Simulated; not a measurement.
# SnSe2: rattled cells

The task, for SnSe2: see what random moves of the atoms cost.

The COD entry's cell or inner coordinates are ideal or old and differ from later refinements, so a difference from it is no clean test against experiment.

Method: DFT PBE+D3(BJ), scalar-relativistic, plane waves, PAW.

**1. The structure to begin with**

The structure is trigonal, space group P-3m1 (No. 164). Conventional cell: a = 3.811 Å, b = 3.811 Å, c = 6.137 Å, α = 90.00°, β = 90.00°, γ = 120.00°. Around Sn (site symmetry -3m) lie 6 Se at 2.68 Å. Se (site symmetry 3m) is surrounded by 3 Sn at 2.68 Å.

Coordinates:

```cif
data_structure
_symmetry_space_group_name_H-M 'P 1'
_symmetry_Int_Tables_number 1
_cell_length_a 3.8110
_cell_length_b 3.8110
_cell_length_c 6.1370
_cell_angle_alpha 90.000
_cell_angle_beta 90.000
_cell_angle_gamma 120.000
_cell_volume 77.19
loop_
_atom_site_label
_atom_site_type_symbol
_atom_site_fract_x
_atom_site_fract_y
_atom_site_fract_z
_atom_site_occupancy
Sn1 Sn 0.00000 0.00000 0.00000 1
Se1 Se 0.33333 0.66667 0.25000 1
Se2 Se 0.66667 0.33333 0.75000 1
```

The structure comes from the Crystallography Open Database.

**2. A first look at the start**

input.yaml

```yaml
crystal:
  lattice:
    - [3.8109987816, 0.0, 0.0]
    - [-1.9054993908, 3.3004217586, 0.0]
    - [0.0, 0.0, 6.137]
  atoms:
    - { symbol: Sn, position: [0.0, 0.0, 0.0] }
    - { symbol: Se, position: [0.3333333333, 0.6666666667, 0.25] }
    - { symbol: Se, position: [0.6666666667, 0.3333333333, 0.75] }
basis:
  ecutwfc: 420
kpoints:
  mp_grid: { grid: [6, 6, 4] }
hamiltonian:
  xc: pbe
  dispersion: d3bj
scf:
  occupations: { method: gaussian, width: 0.1 }
output:
  forces: true
  stress: true
  eigenvalues: true
```

Command:

```
> dft run input.yaml --threads 2 --pin off --max-ram 5120MiB --backend cpu --events-out ev --progress --plain --runs-dir out
```

Log (excerpt; [...] marks lines left out):

```text
[...]
SCF converged after 6 iterations
Free energy (F): -16964.356580 eV
[...]
E sigma→0 (E₀):  -16964.356580 eV
Fermi energy:    8.502271 eV
[...]
--- Forces (eV/Å), atoms counted from 1 ---
  atom   1  Sn    -0.00000000     0.00000000     0.00000000
  atom   2  Se     0.00000000     0.00000000     0.72258291
  atom   3  Se    -0.00000000    -0.00000000    -0.72258291
[...]
--- Stress (GPa, compression-positive) ---
        2.601869      -0.000000       0.000000
        0.000000       2.601869       0.000000
        0.000000       0.000000       3.772145
  P = ⅓ Tr σ = 2.9920 GPa (29.920 kbar)
--- Band table (eV; the first three rows and the last of 24) ---
[...]
```

Wall time 1.3 s (2 threads of Arm Neoverse V2, shared host); peak memory 0.36 GiB.

The cell is taken as given, not relaxed at this level.

**3. The undisturbed cell**

input.yaml

```yaml
crystal:
  lattice:
    - [1.9054993908, -3.3004217586, -6.137]
    - [1.9054993908, -3.3004217586, 6.137]
    - [-7.6219975631, 0.0, 0.0]
  atoms:
    - { symbol: Sn, position: [0.5, 0.5, 0.5] }
    - { symbol: Sn, position: [0.0, 0.0, 0.5] }
    - { symbol: Sn, position: [0.5, 0.5, 0.0] }
    - { symbol: Sn, position: [0.0, 0.0, 0.0] }
    - { symbol: Se, position: [0.0416666667, 0.2916666667, 0.3333333333] }
    - { symbol: Se, position: [0.5416666667, 0.7916666667, 0.3333333333] }
    - { symbol: Se, position: [0.0416666667, 0.2916666667, 0.8333333333] }
    - { symbol: Se, position: [0.5416666667, 0.7916666667, 0.8333333333] }
    - { symbol: Se, position: [0.9583333333, 0.7083333333, 0.1666666667] }
    - { symbol: Se, position: [0.4583333333, 0.2083333333, 0.1666666667] }
    - { symbol: Se, position: [0.9583333333, 0.7083333333, 0.6666666667] }
    - { symbol: Se, position: [0.4583333333, 0.2083333333, 0.6666666667] }
basis:
  ecutwfc: 420
kpoints:
  mp_grid: { grid: [6, 6, 6] }
hamiltonian:
  xc: pbe
  dispersion: d3bj
scf:
  occupations: { method: gaussian, width: 0.05 }
output:
  forces: true
  stress: true
  eigenvalues: true
  write_density: true
  write_potential: true
  elf: true
  volumetric_format: npy
```

Command:

```
> dft run input.yaml --threads 2 --pin off --max-ram 5120MiB --backend cpu --events-out ev --progress --plain --runs-dir out
```

Log:

```text
Warning: RAYON_NUM_THREADS=2 ignored (pool sized by the plan → 2); use --threads N
Engine: dft, aarch64-unknown-linux-gnu
Pseudopotentials: kind: paw
Pseudopotential: Sn, paw, valence charge 14, recommended cutoff 420 eV (normal), Sn.paw
Pseudopotential: Se, paw, valence charge 16, recommended cutoff 420 eV (normal), Se.paw
Functional definition: PBE
  parameter kappa = 0.804
  parameter beta = 0.06672455060314922
  exchange = pbe_x(kappa = kappa, mu = beta*pi^2/3)
  correlation = pbe_c(beta = beta)
Crystal: 12 atoms, lattice volume = 308.762 Å³
Basis set: ecut = 420 eV, 5991 PW (Γ), exchange–correlation on 100×100×108 points (8 copies of the dense FFT grid, shifted against one another)
Bands: 111, of which v1, the nominal top of the filled ones, is band 92 counted from 1 (91 counted from 0)
Symmetry: 16 space group operations
Space group: P-3m1 (ITA 164), of the structure as read, at distance tolerance 6.8e-5 Å
k-points: 68 of 216
Non-local potential: Sn, projectors of the file, l = 0: 2, l = 1: 2, l = 2: 2, l = 3: 2
Non-local potential: Se, projectors of the file, l = 0: 2, l = 1: 2, l = 2: 3, l = 3: 1
PAW form: soft (Blöchl's): semilocal exchange-correlation on the pseudo side does not see the compensation charge
PAW one-centre angular grid: Sn, 590 points (default); XC on 64 Gauss nodes
PAW one-centre angular grid: Se, 590 points (default); XC on 64 Gauss nodes
Initial density: superposition of atomic densities (neutral atoms: chi_scale 0, normalization atom), corrected by the library's trained network
Initial wavefunctions: pseudopotential atomic-orbital guess
Functional: x = pbe(κ = 0.804, μ = 0.2195149727645171), c = pbe(β = 0.06672455060314922)
SCF iter   1: F=—  HF=-67857.473919 eV  |F-HF|=—  |Δ(HF+E_count)|=         —  Δρ=1.47e-3  dr2=8.73e-3  ethr=1.77e-3  ⟨swp⟩=5.9  Hψ=27897  notcnv=0  defer=86
preconditioner: auto → Resta (q_TF=auto, 2.503 Å⁻¹)  ε∞=2.8  [insulator: Δε(μ)=0.726 eV  Ē_g=16.094 eV  σ=0.050 eV  W_gap=1.00  n_scr=70 (ndim 8)  ℏωp=21.6 eV  f_vac=0.077  D(μ)=0.00/eV (n_scr^D=0)  ε∞_Penn≈2.8]
SCF iter   2: F=—  HF=-67857.469127 eV  |F-HF|=—  |Δ(HF+E_count)|=   4.79e-3  Δρ=7.16e-4  dr2=1.07e-3  ethr=4.74e-6  ⟨swp⟩=2.0  Hψ=14950  notcnv=0  defer=434
SCF iter   3: F=—  HF=-67857.469614 eV  |F-HF|=—  |Δ(HF+E_count)|=   4.87e-4  Δρ=2.93e-4  dr2=1.29e-4  ethr=5.81e-7  ⟨swp⟩=2.0  Hψ=12786  notcnv=0  defer=434
SCF iter   4: F=—  HF=-67857.469697 eV  |F-HF|=—  |Δ(HF+E_count)|=   8.36e-5  Δρ=1.09e-4  dr2=2.04e-5  ethr=7.00e-8  ⟨swp⟩=2.0  Hψ=12786  notcnv=0  defer=434
SCF iter   5: F=—  HF=-67857.469594 eV  |F-HF|=—  |Δ(HF+E_count)|=   1.04e-4  Δρ=1.74e-5  dr2=9.31e-7  ethr=1.11e-8  ⟨swp⟩=2.0  Hψ=8737  notcnv=0  defer=434
SCF iter   6: F=—  HF=-67857.469594 eV  |F-HF|=—  |Δ(HF+E_count)|=   9.23e-7  Δρ=5.96e-6  dr2=1.42e-7  ethr=5.43e-11  ⟨swp⟩=14.7  Hψ=61616  notcnv=0
SCF iter   7: F=-67857.469595 eV  HF=-67857.469595 eV  |F-HF|=7.13e-9  |Δ(HF+E_count)|=   1.54e-7  Δρ=1.69e-6  dr2=7.58e-9  ethr=5.43e-11  ⟨swp⟩=8.9  Hψ=43459  notcnv=0
SCF 1 converged in 7 iterations: F = -67857.469595 eV  dr2 = 7.58e-9
SCF converged after 7 iterations
Free energy (F): -67857.469595 eV
Harris-Foulkes:  -67857.469595 eV  (|F-HF|=7.13e-9)
Internal energy: -67857.469595 eV  (E = F + TS)
E sigma→0 (E₀):  -67857.469595 eV
Fermi energy:    8.502392 eV
--- Per-component energies (eV) ---
  E_band       = -3430.977851
  E_kinetic    = 1706.152277
  E_local      = -24348.304102  (includes V_loc(G=0)·N_el)
  E_nonlocal   = -4889.909562
  E_hartree    = 12484.726091
  E_xc         = -2361.853364
  E_vxc        = -1168.781885  (∫ρ·V_xc dr)
  E_paw        = -31855.299317  (= ΣΔE_a)
  E_vpaw       = 300.418814  (= ΣTr[D̂ρ^β])
  E_aug_tail   = -0.004897  (compensation charges beyond the density's cutoff)
  E_ewald      = -18588.644403
  E_disp       = -4.332317  (pairwise vdW)
  E_smearing   = -0.000000  (= −TS)
  E_closure    = -0.000000  (closes the sum)
  Σ components = -67857.469595   (vs F -67857.469595, Δ=0.00e0)
--- Forces (eV/Å), atoms counted from 1 ---
  atom   1  Sn     0.00000000     0.00000000     0.00000000
  atom   2  Sn     0.00000000     0.00000000     0.00000000
  atom   3  Sn    -0.00000000    -0.00000000     0.00000000
  atom   4  Sn     0.00000000    -0.00000000    -0.00000000
  atom   5  Se     0.00002441     0.00001410     0.73282810
  atom   6  Se     0.00002441     0.00001410     0.73282810
  atom   7  Se     0.00002441     0.00001410     0.73282810
  atom   8  Se     0.00002441     0.00001410     0.73282810
  atom   9  Se    -0.00002441    -0.00001410    -0.73282810
  atom  10  Se    -0.00002441    -0.00001410    -0.73282810
  atom  11  Se    -0.00002441    -0.00001410    -0.73282810
  atom  12  Se    -0.00002441    -0.00001410    -0.73282810
  max |Σ_I F_I| component: 2.22e-16 eV/Å
--- Stress (GPa, compression-positive) ---
        2.508598      -0.000270       0.000048
       -0.000270       2.508910       0.000028
        0.000048       0.000028       3.843264
  P = ⅓ Tr σ = 2.9536 GPa (29.536 kbar)
--- Band table (eV; the first three rows and the last of 68) ---
  k-point 0: bands = ["-38.6852", "-38.6852", "-38.6852", "-38.6852", "-38.6852", "-38.6852", "-38.6852", "-38.6851", "-38.6851", "-38.6851", "-38.6846", "-38.6846", "-38.6846", "-38.6846", "-38.6846", "-38.6846", "-38.6510", "-38.6510", "-38.6510", "-38.6510", "-38.6509", "-38.6509", "-38.6508", "-38.6508", "-38.6507", "-38.6507", "-38.6507", "-38.6507", "-38.6506", "-38.6504", "-38.6503", "-38.6503", "-38.6375", "-38.6373", "-38.6371", "-38.6371", "-38.6371", "-38.6371", "-38.6371", "-38.6371", "-13.2088", "-13.2088", "-13.2086", "-13.1484", "-13.1484", "-13.1275", "-13.1275", "-13.1275", "-13.1188", "-13.1188", "-13.1187", "-13.1094", "-13.0953", "-13.0953", "-13.0724", "-13.0723", "-13.0723", "-13.0718", "-13.0718", "-13.0718", "-5.8683", "-4.2161", "-4.1183", "-4.1183", "-4.1067", "-3.7435", "-3.7435", "-3.6661", "0.7797", "0.7797", "0.9138", "2.0274", "3.1965", "3.1965", "3.6489", "5.1941", "5.4556", "5.6261", "5.6261", "6.1175", "6.1175", "6.8937", "7.2695", "7.2695", "7.4133", "7.4133", "7.4309", "7.4309", "7.7292", "7.7292", "7.8110", "8.0945", "8.9680", "8.9680", "9.2004", "9.2754", "11.0824", "11.9071", "12.3683", "12.3683", "12.7630", "12.7630", "12.9434", "12.9434", "13.5471", "13.5765", "13.9496", "13.9496", "14.4458", "14.4458", "15.3464"]
  k-point 1: bands = ["-38.6852", "-38.6852", "-38.6852", "-38.6852", "-38.6852", "-38.6852", "-38.6851", "-38.6851", "-38.6851", "-38.6851", "-38.6846", "-38.6846", "-38.6846", "-38.6846", "-38.6846", "-38.6846", "-38.6510", "-38.6510", "-38.6510", "-38.6510", "-38.6509", "-38.6509", "-38.6508", "-38.6508", "-38.6507", "-38.6507", "-38.6507", "-38.6507", "-38.6506", "-38.6504", "-38.6504", "-38.6504", "-38.6375", "-38.6373", "-38.6372", "-38.6371", "-38.6371", "-38.6371", "-38.6371", "-38.6371", "-13.2043", "-13.2043", "-13.2043", "-13.1518", "-13.1458", "-13.1311", "-13.1311", "-13.1278", "-13.1174", "-13.1164", "-13.1164", "-13.1074", "-13.0971", "-13.0950", "-13.0754", "-13.0754", "-13.0749", "-13.0745", "-13.0722", "-13.0722", "-5.7985", "-4.4402", "-4.1421", "-4.1421", "-4.0607", "-3.7225", "-3.7225", "-3.6131", "0.8348", "0.8348", "1.0928", "2.0434", "3.3016", "3.3016", "3.7631", "5.1396", "5.2437", "5.2437", "5.5364", "5.9058", "5.9058", "6.6021", "7.1027", "7.1154", "7.3686", "7.4248", "7.4248", "7.4532", "7.4532", "7.8376", "7.9065", "8.1233", "9.2708", "9.2708", "9.3598", "9.8218", "11.5226", "11.9712", "12.5377", "12.5690", "12.5690", "12.9073", "13.1708", "13.1708", "13.5953", "13.6431", "13.9635", "13.9635", "14.3479", "14.3479", "15.2025"]
  k-point 2: bands = ["-38.6852", "-38.6852", "-38.6852", "-38.6851", "-38.6851", "-38.6851", "-38.6851", "-38.6850", "-38.6850", "-38.6850", "-38.6848", "-38.6847", "-38.6847", "-38.6847", "-38.6847", "-38.6847", "-38.6510", "-38.6510", "-38.6510", "-38.6510", "-38.6509", "-38.6509", "-38.6508", "-38.6508", "-38.6508", "-38.6508", "-38.6507", "-38.6507", "-38.6506", "-38.6504", "-38.6504", "-38.6504", "-38.6374", "-38.6373", "-38.6373", "-38.6371", "-38.6371", "-38.6371", "-38.6371", "-38.6371", "-13.1933", "-13.1933", "-13.1926", "-13.1619", "-13.1403", "-13.1403", "-13.1394", "-13.1291", "-13.1139", "-13.1099", "-13.1099", "-13.1043", "-13.0986", "-13.0933", "-13.0840", "-13.0840", "-13.0817", "-13.0814", "-13.0722", "-13.0722", "-5.5936", "-4.8582", "-4.1833", "-4.1833", "-3.9354", "-3.6871", "-3.6871", "-3.6359", "0.9569", "0.9569", "1.5258", "2.0516", "3.5657", "3.5657", "4.0367", "4.6624", "4.6624", "5.2507", "5.4313", "5.4637", "5.4637", "5.7722", "6.5616", "6.6098", "7.4250", "7.4250", "7.5466", "7.6129", "7.6129", "7.9066", "8.0078", "8.0687", "9.6384", "9.9897", "9.9897", "10.4232", "11.8193", "12.1003", "12.7820", "12.7820", "12.9496", "13.2398", "13.5691", "13.5691", "13.6135", "13.8246", "13.8246", "13.9059", "14.8096", "14.8437", "14.8437"]
  k-point 67: bands = ["-38.6852", "-38.6852", "-38.6852", "-38.6852", "-38.6851", "-38.6851", "-38.6850", "-38.6850", "-38.6849", "-38.6849", "-38.6849", "-38.6849", "-38.6847", "-38.6847", "-38.6847", "-38.6847", "-38.6512", "-38.6512", "-38.6509", "-38.6509", "-38.6508", "-38.6508", "-38.6508", "-38.6508", "-38.6507", "-38.6507", "-38.6507", "-38.6507", "-38.6506", "-38.6506", "-38.6504", "-38.6504", "-38.6373", "-38.6373", "-38.6372", "-38.6372", "-38.6372", "-38.6372", "-38.6371", "-38.6371", "-13.1857", "-13.1857", "-13.1771", "-13.1771", "-13.1468", "-13.1468", "-13.1329", "-13.1329", "-13.1088", "-13.1088", "-13.1043", "-13.1043", "-13.0907", "-13.0907", "-13.0907", "-13.0907", "-13.0887", "-13.0887", "-13.0723", "-13.0723", "-5.1043", "-5.1043", "-4.3125", "-4.3125", "-4.0487", "-4.0487", "-3.5537", "-3.5537", "1.0090", "1.0090", "2.1478", "2.1478", "4.0810", "4.0810", "4.5459", "4.5459", "4.7387", "4.7387", "5.6349", "5.6349", "6.2407", "6.2407", "6.2950", "6.2950", "6.3567", "6.3567", "6.6905", "6.6905", "7.3003", "7.3003", "7.6959", "7.6959", "9.8029", "9.8029", "9.8176", "9.8176", "12.6310", "12.6310", "13.8087", "13.8087", "13.9141", "13.9141", "13.9656", "13.9656", "14.3680", "14.3680", "14.5576", "14.5576", "14.8962", "14.8962", "14.9159"]
```

It took 84 s on 2 threads of Arm Neoverse V2, shared host; peak memory 1.7 GiB.

Density in a lattice plane of the grid's cell (edges 7.22 and 7.62 Å, at 0.000 of the third edge), which holds Sn.

Ten even steps from '0' (0.02 e/Å³) to '9' (16.80 e/Å³):
```
4200000000000000000014
0000000000000000000000
0000000000000000000000
0000000000000000000000
0000000000000000000000
0000000000000000000000
0000000000000000000000
0000000000000000000000
5410000000000000000002
9510000000000000000015
5200000000000000000014
0000000000000000000000
0000000000000000000000
0000000000000000000000
0000000000000000000000
0000000000000000000000
0000000000000000000000
0000000000000000000000
4410000000000000000002
9510000000000000000015
```
Columns run along the first of these edges and rows up along the second, over one cell in 22 and 20 even steps from the bottom left corner. Atoms in the plane (fractional): Sn at (1.00, 0.50), Sn at (0.00, 0.00).

ELF in the same plane.

Ten even steps from ' ' (0.00) to '@' (0.76):
```
  ..------::::--::..  ..++@@@@@@%%**==--::  
------::..            --%%@@@@@@%%++==------
----::::..            --##@@@@%%++--::------
::::::....            ..--++**==::....::::::
..........    ......      ......    ........
::::::::....::==**++--..            ....::::
--------::--++##@@@@##--            ..::::--
::::----==++%%@@@@@@%%--          ....::----
    ::--==**%%@@@@@@++..  ..----::::------..
    ::--==++**####++..  ..++####**++==--::  
  ..------::::----..  ..++@@@@@@%%**==--::  
::----::....          --%%@@@@@@%%++==----::
----::::..            --##@@@@##++--::------
::::::....            ..--++**==::....::::::
..........    ......      ......    ........
::::::::....::==**++--..            ....::::
--------::--++%%@@@@##--            ..::::--
--------==++%%@@@@@@%%--            ..::----
    ::--==**%%@@@@@@++..  ..::--::::------..
    ::--==++**####++..  ..++####**++==--::  
```
Columns run along the first of these edges and rows up along the second, over one cell in 22 and 20 even steps from the bottom left corner. Atoms in the plane (fractional): Sn at (1.00, 0.50), Sn at (0.00, 0.00).

Both are smooth fields of the valence electrons: close to the nuclei they are not physical.

Outside the cores ELF peaks at 0.87 beside Se, off the lines to its neighbours, 1.0 Å from Se; 0.81 on the Se–Sn line, 0.9 Å from Se; 0.80 in the shell around Se, 0.8 Å from Se.

The cell is repeated 4 times, 12 atoms in all. Reference values: F = -67857.4696 eV; pressure 2.95 GPa; largest force 0.733 eV/Å; gap on the mesh 0.71 eV.

**4. Changed: mp_grid.grid [3, 3, 3], occupations.method tetrahedron, width left out**

input.yaml, as its differences from that of step 3:

```diff
@@ -21,3 +21,3 @@
 kpoints:
-  mp_grid: { grid: [6, 6, 6] }
+  mp_grid: { grid: [3, 3, 3] }
 hamiltonian:
@@ -26,10 +26,6 @@
 scf:
-  occupations: { method: gaussian, width: 0.05 }
+  occupations: { method: tetrahedron }
 output:
   forces: true
+  eigenvalues: true
   stress: true
-  eigenvalues: true
-  write_density: true
-  write_potential: true
-  elf: true
-  volumetric_format: npy
```

Command:

```
> dft run input.yaml --threads 2 --pin off --max-ram 5120MiB --backend cpu --events-out ev --progress --plain --runs-dir out
```

Log (excerpt; [...] marks lines left out):

```text
Warning: output.forces, output.stress, relax.cell or npt_langevin: where a Kohn–Sham band that disperses or a degenerate level is filled in part under the method tetrahedron, the forces or the stress that this run publishes need not agree with its energy (scf.occupations.method in the [...]
Warning: RAYON_NUM_THREADS=2 ignored (pool sized by the plan → 2); use --threads N
band count auto-derived: 113 (N_el = 184.0; filled up to band 92; 111 by the electrons, moments and atoms)
[...]
[... 2 set-up lines as earlier in the session ...]
[...]
  atom   2  Sn     0.00000000    -0.00000000     0.00000000
  atom   3  Sn     0.00000000    -0.00000000    -0.00000000
  atom   4  Sn    -0.00000000     0.00000000     0.00000000
  atom   5  Se     0.00258941     0.00149500     0.72360850
  atom   6  Se     0.00258941     0.00149500     0.72360850
  atom   7  Se     0.00258941     0.00149500     0.72360850
  atom   8  Se     0.00258941     0.00149500     0.72360850
[...]
--- Stress (GPa, compression-positive) ---
        2.597561       0.000058       0.007008
        0.000058       2.597494       0.004046
        0.007008       0.004046       3.747422
  P = ⅓ Tr σ = 2.9808 GPa (29.808 kbar)
--- Band table (eV; the first three rows and the last of 10) ---
[...]
```

It took 7.8 s on 2 threads of Arm Neoverse V2, shared host; peak memory 0.81 GiB.

```tsv
run	ending	energy change	pressure (GPa)	gap (eV)	force (eV/Å)	cycles	time
step 3	converged	0	3.0	0.71	0.73	7	84 s
variant	converged	+3.3 meV/atom (σ→0)	3.0	0.77	0.72	7	7.8 s
```

Changing the k-point mesh and smearing moves the energy by +3.3 meV/atom (σ→0 values), and the gap on the mesh goes from 0.71 to 0.77 eV. A gap read on a mesh depends on which points the mesh holds, and a coarse mesh shifts the density too. These settings are too coarse to quote as the system's properties.

**5. Next: rattled cells**

All atoms are moved at random with no net shift, in some cells together with a random strain.

**6. rms move = 0.147 Å**

input.yaml

```yaml
crystal:
  lattice:
    - [1.8663129502, -3.4842646215, -6.1873224788]
    - [2.0785786587, -3.2465845926, 6.1254075104]
    - [-7.8806333497, 0.0052826787, -0.1318142996]
  atoms:
    - { symbol: Sn, position: [0.4701105201, 0.491119183, 0.4754626151] }
    - { symbol: Sn, position: [-0.0213343253, -0.022724356, 0.4917640355] }
    - { symbol: Sn, position: [0.4992085702, 0.4860349012, 0.0058217661] }
    - { symbol: Sn, position: [0.002921911, -0.0008024351, 0.0183151657] }
    - { symbol: Se, position: [0.0556215468, 0.3115980411, 0.3311848525] }
    - { symbol: Se, position: [0.5522608768, 0.7969474222, 0.3511055879] }
    - { symbol: Se, position: [0.042122568, 0.2802104346, 0.8337593165] }
    - { symbol: Se, position: [0.5479106269, 0.7922298998, 0.8428132244] }
    - { symbol: Se, position: [0.9971742341, 0.732033082, 0.1695938554] }
    - { symbol: Se, position: [0.4594459022, 0.2296737223, 0.160957577] }
    - { symbol: Se, position: [0.9476630207, 0.7008980461, 0.6699025961] }
    - { symbol: Se, position: [0.4468945487, 0.2027820588, 0.649319408] }
basis:
  ecutwfc: 420
kpoints:
  mp_grid: { grid: [6, 6, 6] }
hamiltonian:
  xc: pbe
  dispersion: d3bj
scf:
  occupations: { method: gaussian, width: 0.05 }
output:
  forces: true
  stress: true
  eigenvalues: true
```

Command:

```
> dft run input.yaml --threads 2 --pin off --max-ram 5120MiB --backend cpu --events-out ev --progress --plain --runs-dir out
```

Log (excerpt; [...] marks lines left out):

```text
Warning: RAYON_NUM_THREADS=2 ignored (pool sized by the plan → 2); use --threads N
[...]
[... 4 set-up lines as earlier in the session ...]
[...]
Crystal: 12 atoms, lattice volume = 326.212 Å³
[...]
  atom   5  Se    -0.58715126     0.92829377     1.35416873
  atom   6  Se     0.97274708    -0.08338056     1.30421026
  atom   7  Se    -0.17441901    -0.34477519     0.52804718
  atom   8  Se    -0.43213736    -0.02019452     0.25925555
[...]
--- Stress (GPa, compression-positive) ---
       -0.357586      -0.445640       0.241439
       -0.445640       0.743509      -1.157681
        0.241439      -1.157681       3.555914
  P = ⅓ Tr σ = 1.3139 GPa (13.139 kbar)
--- Band table (eV; the first three rows and the last of 112) ---
[...]
```

It took 3 min on 2 threads of Arm Neoverse V2, shared host; peak memory 2.5 GiB.

(Continued in part 2 of 3.)
